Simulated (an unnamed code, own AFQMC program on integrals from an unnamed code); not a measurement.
# CH₂Ge (triplet): quantum Monte Carlo beside coupled cluster at distance Ge1–C2 = 6.570 Å, cc-pVDZ

How near does AFQMC come to the top of the ladder for CH₂Ge (triplet)?

Computed with the unnamed code, Gaussian basis, and an in-house AFQMC program on its integrals; all values are calculated. Level: cc-pVDZ, frozen cores.

The runs, in order: PBE (unrestricted); r2SCAN (unrestricted); PBE0 (unrestricted); B3LYP (unrestricted); wB97M-V (unrestricted); B2PLYP (unrestricted); CCSD(T) on UHF; CCSDT(Q) on UHF; Phaseless AFQMC, CISD trial on UHF; CCSD(T) on ROHF; CCSDT(Q) on ROHF; Phaseless AFQMC, CISD trial on ROHF.

2 further runs of the same task are left out: 2 that didn't finish.

## Step 1: The system

The geometry derives from a PBE0/def2-TZVP stationary point (not a proven minimum). One bond is set to the value named and the two fragments are kept rigid. No spin-orbit coupling is included. The filled d shell of Ge may be among the frozen orbitals whatever the setting's name suggests; the logs give the count.

4 atoms, charge 0, spin multiplicity 3.

Atoms are counted from 1 here; the program's logs count them from 0.

Bond lengths: C2–H3 1.091 Å, C2–H4 1.091 Å. Angles: H3–C2–H4 112.9°.

## Step 2: PBE (unrestricted)

in.yaml reads:

```yaml
crystal:
  periodic: [false, false, false]
  atoms:
    - {symbol: Ge, position_ang: [0.000000, 0.000000, 5.228985]}
    - {symbol: C, position_ang: [0.000000, 0.000000, -1.341015]}
    - {symbol: H, position_ang: [0.000000, 0.908852, -1.943985]}
    - {symbol: H, position_ang: [0.000000, -0.908852, -1.943986]}
basis:
  gaussian: {orbitals: cc-pVDZ}
magnetization: {spin_polarized: true, initial_magnetization: 2}
hamiltonian: {xc: {name: PBE}}
output: {orbitals: {seedname: orbitals}}
```

The run is started by

```sh
dft run in.yaml --threads 1 --pin off --events-out ev --progress --plain --max-ram 1382MiB
```

What it wrote:

```text
Functional definition: PBE
  name "PBE"
  cite "Perdew, Burke & Ernzerhof, Phys. Rev. Lett. 77, 3865 (1996) doi:10.1103/PhysRevLett.77.3865"
  parent pbe
  parameter kappa = 0.804
  parameter beta = 0.06672455060314922
  exchange = pbe_x(kappa = kappa, mu = beta*pi^2/3)
  correlation = pbe_c(beta = beta)
550 factors; integrals over basis functions are off by at most 5.6e-4 eV
mean field evaluation 1: about -57556.7099 eV, gradient 3.5e1 eV
mean field evaluation 2: about -57298.9869 eV, gradient 7.1e1 eV
mean field evaluation 4: about -57479.5523 eV, gradient 4.4e1 eV
mean field evaluation 8: about -57569.4480 eV, gradient 2.2e0 eV
mean field evaluation 16: about -57569.6179 eV, gradient 2.2e-1 eV
mean field evaluation 32: about -57569.6214 eV, gradient 4.0e-3 eV
mean field evaluation 64: about -57569.4195 eV, gradient 4.0e0 eV
mean field evaluation 96: about -57569.6181 eV, gradient 2.2e-6 eV
mean field evaluation 128: about -57569.6178 eV, gradient 1.8e-3 eV
mean field evaluation 160: about -57569.1703 eV, gradient 5.3e0 eV
mean field evaluation 192: about -57569.6212 eV, gradient 2.8e-2 eV
mean field evaluation 224: about -57568.6776 eV, gradient 6.3e-2 eV
mean field evaluation 256: about -57567.5506 eV, gradient 7.8e0 eV
mean field evaluation 288: about -57567.6308 eV, gradient 1.2e1 eV
mean field evaluation 320: about -57569.7724 eV, gradient 2.5e-3 eV
mean field -57569.77209183 eV, -2115.6501021817 hartree, gradient 9.9e-6 eV, S^2 2.769648; 26 other end points of the search recorded, 0 dependent functions left out
reference -57569.77213191 eV, -2115.6501036546 hartree; 21, 19 occupied and 30, 32 virtual orbitals, 550 factors
Total energy: -57569.77213191 eV, -2115.6501036546 hartree
```

Run time: 34 s. Hardware: 1 thread of Arm Neoverse V1, shared host.

From the report: ⟨S²⟩ of the determinant 2.770 (pure triplet: 2.00). The determinant is far from a pure spin state, so its energy mixes those of several spin states (harmless only where they are near-degenerate, as at dissociation).

## Step 3: r2SCAN (unrestricted)

in.yaml: that of step 2 with these lines changed.

```diff
@@ -10,3 +10,2 @@
 magnetization: {spin_polarized: true, initial_magnetization: 2}
-hamiltonian: {xc: {name: PBE}}
-output: {orbitals: {seedname: orbitals}}
+hamiltonian: {xc: {name: r2SCAN}}
```

The command is unchanged.

What it wrote (excerpt; [...] marks lines left out):

```text
Functional definition: r2SCAN
  name "r2SCAN"
  cite "Furness, Kaplan, Ning, Perdew & Sun, J. Phys. Chem. Lett. 11, 8208 (2020) doi:10.1021/acs.jpclett.0c02405"
  cite "Furness, Kaplan, Ning, Perdew & Sun, J. Phys. Chem. Lett. 11, 9248 (2020) doi:10.1021/acs.jpclett.0c03077"
  parent r2scan
[...]
550 factors; integrals over basis functions are off by at most 5.6e-4 eV
[...]
mean field -57579.06114500 eV, -2115.9914685895 hartree, gradient 1.1e-6 eV, S^2 2.826066; 24 other end points of the search recorded, 0 dependent functions left out
reference -57579.06115762 eV, -2115.9914690530 hartree; 21, 19 occupied and 30, 32 virtual orbitals, 550 factors
Total energy: -57579.06115762 eV, -2115.9914690530 hartree
```

It took 79 s on 1 thread of Arm Neoverse V1, shared host.

From the report: ⟨S²⟩ of the determinant 2.826 (pure triplet: 2.00). The determinant is far from a pure spin state, so its energy mixes those of several spin states (harmless only where they are near-degenerate, as at dissociation).

## Step 4: PBE0 (unrestricted)

in.yaml: that of step 3 with these lines changed.

```diff
@@ -10,2 +10,3 @@
 magnetization: {spin_polarized: true, initial_magnetization: 2}
-hamiltonian: {xc: {name: r2SCAN}}
+hamiltonian: {xc: {name: PBE0}}
+output: {orbitals: {seedname: orbitals}}
```

Same command.

What it wrote (excerpt; [...] marks lines left out):

```text
Functional definition: PBE0
  name "PBE0"
  cite "Adamo & Barone, J. Chem. Phys. 110, 6158 (1999) doi:10.1063/1.478522"
  cite "Perdew, Burke & Ernzerhof, Phys. Rev. Lett. 77, 3865 (1996) doi:10.1103/PhysRevLett.77.3865"
  parent pbe
[...]
550 factors; integrals over basis functions are off by at most 5.6e-4 eV
[...]
mean field -57571.56985595 eV, -2115.7161687944 hartree, gradient 1.9e-6 eV, S^2 2.770876; 15 other end points of the search recorded, 0 dependent functions left out
reference -57571.56988624 eV, -2115.7161699075 hartree; 21, 19 occupied and 30, 32 virtual orbitals, 550 factors
Total energy: -57571.56988624 eV, -2115.7161699075 hartree
```

Wall time 22 s (1 thread of Arm Neoverse V1, shared host).

From the report: ⟨S²⟩ of the determinant 2.771 (pure triplet: 2.00). The determinant is far from a pure spin state, so its energy mixes those of several spin states (harmless only where they are near-degenerate, as at dissociation).

## Step 5: B3LYP (unrestricted)

in.yaml: that of step 4 with these lines changed.

```diff
@@ -10,3 +10,2 @@
 magnetization: {spin_polarized: true, initial_magnetization: 2}
-hamiltonian: {xc: {name: PBE0}}
-output: {orbitals: {seedname: orbitals}}
+hamiltonian: {xc: {name: B3LYP}}
```

Launched as before.

What it wrote (excerpt; [...] marks lines left out):

```text
Functional definition: B3LYP
  name "B3LYP"
  cite "Stephens, Devlin, Chabalowski & Frisch, J. Phys. Chem. 98, 11623 (1994) doi:10.1021/j100096a001"
  cite "Becke, Phys. Rev. A 38, 3098 (1988) doi:10.1103/PhysRevA.38.3098"
  cite "Lee, Yang & Parr, Phys. Rev. B 37, 785 (1988) doi:10.1103/PhysRevB.37.785"
  cite "Vosko, Wilk & Nusair, Can. J. Phys. 58, 1200 (1980) doi:10.1139/p80-159"
[...]
550 factors; integrals over basis functions are off by at most 5.6e-4 eV
[...]
mean field -57581.50900191 eV, -2116.0814256717 hartree, gradient 4.9e-6 eV, S^2 2.721810; 22 other end points of the search recorded, 0 dependent functions left out
reference -57581.50925909 eV, -2116.0814351229 hartree; 21, 19 occupied and 30, 32 virtual orbitals, 550 factors
Total energy: -57581.50925909 eV, -2116.0814351229 hartree
```

Run time: 30 s. Hardware: 1 thread of Arm Neoverse V1, shared host.

From the report: ⟨S²⟩ of the determinant 2.722 (pure triplet: 2.00). The determinant is far from a pure spin state, so its energy mixes those of several spin states (harmless only where they are near-degenerate, as at dissociation).

## Step 6: wB97M-V (unrestricted)

in.yaml: that of step 5 with these lines changed.

```diff
@@ -10,2 +10,3 @@
 magnetization: {spin_polarized: true, initial_magnetization: 2}
-hamiltonian: {xc: {name: B3LYP}}
+hamiltonian: {xc: {name: wB97M-V}}
+output: {orbitals: {seedname: orbitals}}
```

Same command.

What it wrote (excerpt; [...] marks lines left out):

```text
Functional definition: wB97M-V
  name "wB97M-V"
  cite "Mardirossian & Head-Gordon, J. Chem. Phys. 144, 214110 (2016) doi:10.1063/1.4952647"
  cite "Becke, J. Chem. Phys. 107, 8554 (1997) doi:10.1063/1.475007"
  cite "Vydrov & Van Voorhis, J. Chem. Phys. 133, 244103 (2010) doi:10.1063/1.3521275"
  # Of w^i u^j: cxij and so on, Table III.
[...]
  gx(w, u) = 1 - cx + cx01*u + cx10*w
  gss(w, u) = css00 + css04*u^4 + css10*w + css20*w^2 + css43*w^4*u^3
  gos(w, u) = cos00 + cos10*w + (cos20 + cos21*u)*w^2 + (cos60 + cos61*u)*w^6
[...]
      + integral(e_c_pw_mod_opposite_spin*gos(b97_w_opposite, b97_u_opposite)) + vv10(b, c)
550 factors; integrals over basis functions are off by at most 5.6e-4 eV
161 factors; integrals over basis functions are off by at most 1.1e-5 eV
[...]
mean field -57576.21897378 eV, -2115.8870207237 hartree, gradient 6.8e-6 eV, S^2 2.569456; 15 other end points of the search recorded, 0 dependent functions left out
reference -57576.21901367 eV, -2115.8870221896 hartree; 21, 19 occupied and 30, 32 virtual orbitals, 550 factors
Total energy: -57576.21901367 eV, -2115.8870221896 hartree
```

It took 2 min on 1 thread of Arm Neoverse V1, shared host.

From the report: ⟨S²⟩ of the determinant 2.569 (pure triplet: 2.00). The determinant is far from a pure spin state, so its energy mixes those of several spin states (harmless only where they are near-degenerate, as at dissociation).

## Step 7: B2PLYP (unrestricted)

in.yaml: that of step 6 with these lines changed.

```diff
@@ -10,3 +10,3 @@
 magnetization: {spin_polarized: true, initial_magnetization: 2}
-hamiltonian: {xc: {name: wB97M-V}}
-output: {orbitals: {seedname: orbitals}}
+hamiltonian: {xc: {name: B2PLYP}}
+correlation: {electrons: outside_noble_gas}
```

The command is unchanged.

What it wrote (excerpt; [...] marks lines left out):

```text
Functional definition: B2PLYP
  name "B2PLYP"
  cite "Grimme, J. Chem. Phys. 124, 034108 (2006) doi:10.1063/1.2148954"
  cite "Becke, Phys. Rev. A 38, 3098 (1988) doi:10.1103/PhysRevA.38.3098"
  cite "Lee, Yang & Parr, Phys. Rev. B 37, 785 (1988) doi:10.1103/PhysRevB.37.785"
[...]
550 factors; integrals over basis functions are off by at most 5.6e-4 eV
[...]
mean field -57566.35324119 eV, -2115.5244617381 hartree, gradient 5.2e-9 eV, S^2 2.751375; 16 other end points of the search recorded, 0 dependent functions left out
15 core orbitals not correlated: weight in the atoms' cores, before any rotation towards them, 1.000 or more for the frozen orbitals, at most 0.000 for the correlated occupied ones
reference -57566.35340480 eV, -2115.5244677506 hartree; 6, 4 occupied and 30, 32 virtual orbitals, 550 factors
second order -4.62217376 eV of doubles, -0.00000000 eV of singles
Total energy: -57567.60139171 eV, -2115.5703304238 hartree
```

Run time: 32 s. Hardware: 1 thread of Arm Neoverse V1, shared host.

From the report: ⟨S²⟩ of the determinant 2.751 (pure triplet: 2.00). The determinant is far from a pure spin state, so its energy mixes those of several spin states (harmless only where they are near-degenerate, as at dissociation).

## Step 8: CCSD(T) on UHF

in.yaml: that of step 7 with these lines changed.

```diff
@@ -10,3 +10,2 @@
 magnetization: {spin_polarized: true, initial_magnetization: 2}
-hamiltonian: {xc: {name: B2PLYP}}
-correlation: {electrons: outside_noble_gas}
+correlation: {method: ccsd_t, electrons: outside_noble_gas, hamiltonian_folder: ham}
```

Launched as before.

What it wrote (excerpt; [...] marks lines left out):

```text
Functional definition: HF
  name "HF"
  cite "Fock, Z. Phys. 61, 126 (1930) doi:10.1007/BF01340294"
  parent pbe
[...]
550 factors; integrals over basis functions are off by at most 5.6e-4 eV
[...]
mean field -57530.26418037 eV, -2114.1982132150 hartree, gradient 2.0e-10 eV, S^2 3.036088; 36 other end points of the search recorded, 0 dependent functions left out
determinant -57530.26418037 eV, -2114.1982132150 hartree, with singles and doubles -57534.90465746 eV, -2114.3687476025 hartree
determinant -57530.26069167 eV, -2114.1980850077 hartree, with singles and doubles -57534.90074333 eV, -2114.3686037610 hartree
determinant -57530.26064429 eV, -2114.1980832665 hartree, with singles and doubles -57534.90108985 eV, -2114.3686164955 hartree
determinant -57530.26031833 eV, -2114.1980712878 hartree, with singles and doubles -57534.90038473 eV, -2114.3685905825 hartree
[...]
determinant -57529.51387530 eV, -2114.1706400124 hartree, with singles and doubles -57534.76531515 eV, -2114.3636268671 hartree
determinant -57529.49384187 eV, -2114.1699037972 hartree, with singles and doubles -57534.74829943 eV, -2114.3630015509 hartree
determinant -57529.49347716 eV, -2114.1698903945 hartree, with singles and doubles -57534.74801392 eV, -2114.3629910587 hartree
15 core orbitals not correlated: weight in the atoms' cores, before any rotation towards them, 1.000 or more for the frozen orbitals, at most 0.000 for the correlated occupied ones
reference -57530.17072380 eV, -2114.1947787493 hartree; 6, 4 occupied and 30, 32 virtual orbitals, 550 factors
second order -3.73479707 eV of doubles, -0.00000000 eV of singles
cycle   1  -4.82964715 eV  change   -7.0e-6 eV  update   4.2e-6
perturbative correction -0.11890127 eV, -0.0043695411 hartree
WARN: the results are in doubt because among natural orbitals the method converges to other amplitudes
Total energy: -57535.11927222 eV, -2114.3766345494 hartree
In doubt: among natural orbitals the method converges to other amplitudes
```

It took 40 s on 1 thread of Arm Neoverse V1, shared host.

From the report: ⟨S²⟩ of the determinant 2.804 (pure triplet: 2.00); correlation -4.9485 eV; T1 0.022; largest double amplitude 0.19. The determinant is far from a pure spin state, so its energy mixes those of several spin states (harmless only where they are near-degenerate, as at dissociation). The program marks this result as in doubt; its last lines say why.

This run also writes the integrals to the folder ham.

## Step 9: CCSDT(Q) on UHF

in.yaml: that of step 8 with these lines changed.

```diff
@@ -10,2 +10,2 @@
 magnetization: {spin_polarized: true, initial_magnetization: 2}
-correlation: {method: ccsd_t, electrons: outside_noble_gas, hamiltonian_folder: ham}
+correlation: {method: ccsdt_q, electrons: outside_noble_gas}
```

Launched as before.

What it wrote (excerpt; [...] marks lines left out):

```text
Functional definition: HF
  name "HF"
  cite "Fock, Z. Phys. 61, 126 (1930) doi:10.1007/BF01340294"
  parent pbe
[...]
903 factors; integrals over basis functions are off by at most 2.6e-7 eV
[...]
mean field -57530.26418853 eV, -2114.1982135149 hartree, gradient 9.6e-6 eV, S^2 3.036088; 36 other end points of the search recorded, 0 dependent functions left out
determinant -57530.26418853 eV, -2114.1982135149 hartree, with singles and doubles -57534.90465164 eV, -2114.3687473888 hartree
determinant -57530.26069990 eV, -2114.1980853102 hartree, with singles and doubles -57534.90073832 eV, -2114.3686035770 hartree
determinant -57530.26065364 eV, -2114.1980836101 hartree, with singles and doubles -57534.90108625 eV, -2114.3686163631 hartree
determinant -57530.26032658 eV, -2114.1980715906 hartree, with singles and doubles -57534.90038046 eV, -2114.3685904258 hartree
[...]
determinant -57529.49348041 eV, -2114.1698905138 hartree, with singles and doubles -57534.74802450 eV, -2114.3629914475 hartree
15 core orbitals not correlated: weight in the atoms' cores, before any rotation towards them, 1.000 or more for the frozen orbitals, at most 0.000 for the correlated occupied ones
reference -57530.17072977 eV, -2114.1947789686 hartree; 6, 4 occupied and 30, 32 virtual orbitals, 903 factors
second order -3.73480538 eV of doubles, -0.00000000 eV of singles
cycle   1  -4.48675653 eV  change   -7.5e-1 eV  update   6.8e-2
[...]
perturbative correction -0.00828159 eV, -0.0003043429 hartree
the amplitudes ended above the screening CCSD energy; trying again from the screening CCSD amplitudes
[...]
cycle  43  -5.15402925 eV  change    8.3e-8 eV  update   1.1e-6
perturbative correction -0.04428819 eV, -0.0016275608 hartree
another start ended 0.434 eV higher
WARN: these amplitudes may be one of several solutions (largest doubles amplitude 1.10, level shift 0.00 eV)
Total energy: -57535.36904720 eV, -2114.3858136109 hartree
```

Run time: 95 s. Hardware: 1 thread of Arm Neoverse V1, shared host; peak memory 0.3 GiB.

From the report: ⟨S²⟩ of the determinant 2.804 (pure triplet: 2.00); correlation -5.1983 eV; T1 0.153; largest double amplitude 1.10. The determinant is far from a pure spin state, so its energy mixes those of several spin states (harmless only where they are near-degenerate, as at dissociation). The report flags that the cluster equations may have other roots.

## Step 10: Phaseless AFQMC, CISD trial on UHF

It reads the integrals that the CCSD(T) run on this determinant wrote.

The run is started by

```sh
afqmc ham --method phaseless --trial cisd --walkers 60 --populations 1 --least-time 40 --time-step 0.005 --steps-per-block 50 --equilibration-blocks 40 --max-blocks 300 --target-error 0.00076 --factor-cut 1e-05 --start spin_pure --seed 7292 --release-times 0.24,0.51,0.99,1.62,2.4 --release-step 0.03 --release-every 4 --taylor-order 6
```

What it wrote:

```text
orbitals 36  electrons 6 4  factors 237 of 550
reference energy -2114.19477875 Eh
CCSD correlation -0.17748606 Eh in 18 cycles, weight of the determinant in the CISD state 0.8642
energy of the start -2114.393367 Eh
 block  time / (1/Eh)  mean weight  energy / Eh
     1     0.250  0.9991  -2114.380766
     2     0.500  0.9986  -2114.374581
     3     0.750  1.0000  -2114.372959
     4     1.000  1.0001  -2114.371254
     5     1.250  0.9995  -2114.370026
     6     1.500  0.9996  -2114.370795
     7     1.750  1.0000  -2114.370946
     8     2.000  1.0002  -2114.371447
     9     2.250  0.9995  -2114.372369
    10     2.500  0.9992  -2114.371983
    11     2.750  0.9997  -2114.368972
    16     4.000  0.9988  -2114.368684
    21     5.250  1.0005  -2114.366794
    26     6.500  0.9996  -2114.369719
    31     7.750  0.9976  -2114.370046
    36     9.000  1.0007  -2114.376465
    41    10.250  0.9999  -2114.368673
    46    11.500  0.9991  -2114.366558
    51    12.750  1.0006  -2114.366132
    56    14.000  1.0000  -2114.369147
    61    15.250  0.9998  -2114.364393
    66    16.500  0.9999  -2114.365520
    71    17.750  0.9993  -2114.364740
    76    19.000  1.0002  -2114.372450
    81    20.250  0.9975  -2114.368686
    86    21.500  1.0018  -2114.366357
    91    22.750  0.9994  -2114.365002
    96    24.000  1.0002  -2114.372688
   101    25.250  0.9998  -2114.370204
   106    26.500  1.0011  -2114.369041
   111    27.750  1.0006  -2114.373074
   116    29.000  1.0008  -2114.368814
   121    30.250  1.0004  -2114.367732
   126    31.500  0.9981  -2114.369433
   131    32.750  1.0007  -2114.369398
   136    34.000  1.0019  -2114.368829
   141    35.250  0.9994  -2114.338288
   146    36.500  1.0018  -2114.368882
   151    37.750  1.0009  -2114.367679
   156    39.000  1.0015  -2114.368435
   161    40.250  1.0010  -2114.367522
   166    41.500  1.0012  -2114.361239
   171    42.750  1.0006  -2114.364017
   176    44.000  0.9992  -2114.372298
   181    45.250  1.0016  -2114.365879
   186    46.500  1.0002  -2114.364620
   191    47.750  0.9990  -2114.365998
   196    49.000  1.0003  -2114.366204
blocks merged  error / Eh  count
     1  0.000281  160
     2  0.000337  80
     4  0.000395  40
     8  0.000451  20
    16  0.000587  10
released: time / (1/Eh)  energy / Eh  error  mean overlap
  0.24  -2114.367426  0.000516  1.0161
  0.51  -2114.367057  0.000448  1.0273
  0.99  -2114.367256  0.000437  1.0170
  1.62  -2114.367720  0.000570  1.0141
  2.40  -2114.366533  0.000659  0.9218
energy -2114.367211 +/- 0.000451 Eh
```

Energy -57534.8628 ± 0.0123 eV. Caveats: constraint bias not in the error; other amplitudes. The error still grows with block length (0.0108 to 0.0160 eV), so the bar may be too small.

## Step 11: CCSD(T) on ROHF

in.yaml: that of step 9 with these lines changed.

```diff
@@ -9,3 +9,3 @@
   gaussian: {orbitals: cc-pVDZ}
-magnetization: {spin_polarized: true, initial_magnetization: 2}
-correlation: {method: ccsdt_q, electrons: outside_noble_gas}
+magnetization: {spin_polarized: false, initial_magnetization: 2}
+correlation: {method: ccsd_t, electrons: outside_noble_gas, hamiltonian_folder: ham}
```

The run is started by

```sh
dft run in.yaml --threads 1 --pin off --events-out ev --progress --plain --max-ram 1382MiB
```

What it wrote (excerpt; [...] marks lines left out):

```text
Functional definition: HF
  name "HF"
  cite "Fock, Z. Phys. 61, 126 (1930) doi:10.1007/BF01340294"
  parent pbe
[...]
550 factors; integrals over basis functions are off by at most 5.6e-4 eV
[...]
mean field -57529.42093420 eV, -2114.1672244899 hartree, gradient 1.0e-6 eV, S^2 2.000000; 17 other end points of the search recorded, 0 dependent functions left out
[...]
determinant -57529.42093420 eV, -2114.1672244899 hartree, with singles and doubles -57534.75206359 eV, -2114.3631398811 hartree
determinant -57529.40066372 eV, -2114.1664795635 hartree, with singles and doubles -57534.73498149 eV, -2114.3625121258 hartree
determinant -57529.40029472 eV, -2114.1664660029 hartree, with singles and doubles -57534.73469357 eV, -2114.3625015448 hartree
determinant -57528.85489532 eV, -2114.1464229446 hartree, with singles and doubles -57534.13383709 eV, -2114.3404204763 hartree
[...]
determinant -57529.42093420 eV, -2114.1672244899 hartree, with singles and doubles -57534.75393415 eV, -2114.3632086230 hartree
determinant -57529.40066372 eV, -2114.1664795635 hartree, with singles and doubles -57534.73690090 eV, -2114.3625826627 hartree
determinant -57529.40029472 eV, -2114.1664660029 hartree, with singles and doubles -57534.73661563 eV, -2114.3625721794 hartree
unrestricted determinant -57530.26418037 eV, -2114.1982132150 hartree, S^2 3.0361
15 core orbitals not correlated: weight in the atoms' cores, before any rotation towards them, 1.000 or more for the frozen orbitals, at most 0.000 for the correlated occupied ones
reference -57529.42093420 eV, -2114.1672244899 hartree; 6, 4 occupied and 30, 32 virtual orbitals, 550 factors
second order -4.08741621 eV of doubles, -0.05269001 eV of singles
cycle   1  -5.33299630 eV  change    3.6e-6 eV  update   2.0e-6
perturbative correction -0.10096701 eV, -0.0037104693 hartree
Total energy: -57534.85489751 eV, -2114.3669189583 hartree
```

Wall time 19 s (1 thread of Arm Neoverse V1, shared host).

From the report: correlation -5.4340 eV; T1 0.014; largest double amplitude 0.15.

This run also writes the integrals to the folder ham.

(Continued in part 2 of 2.)
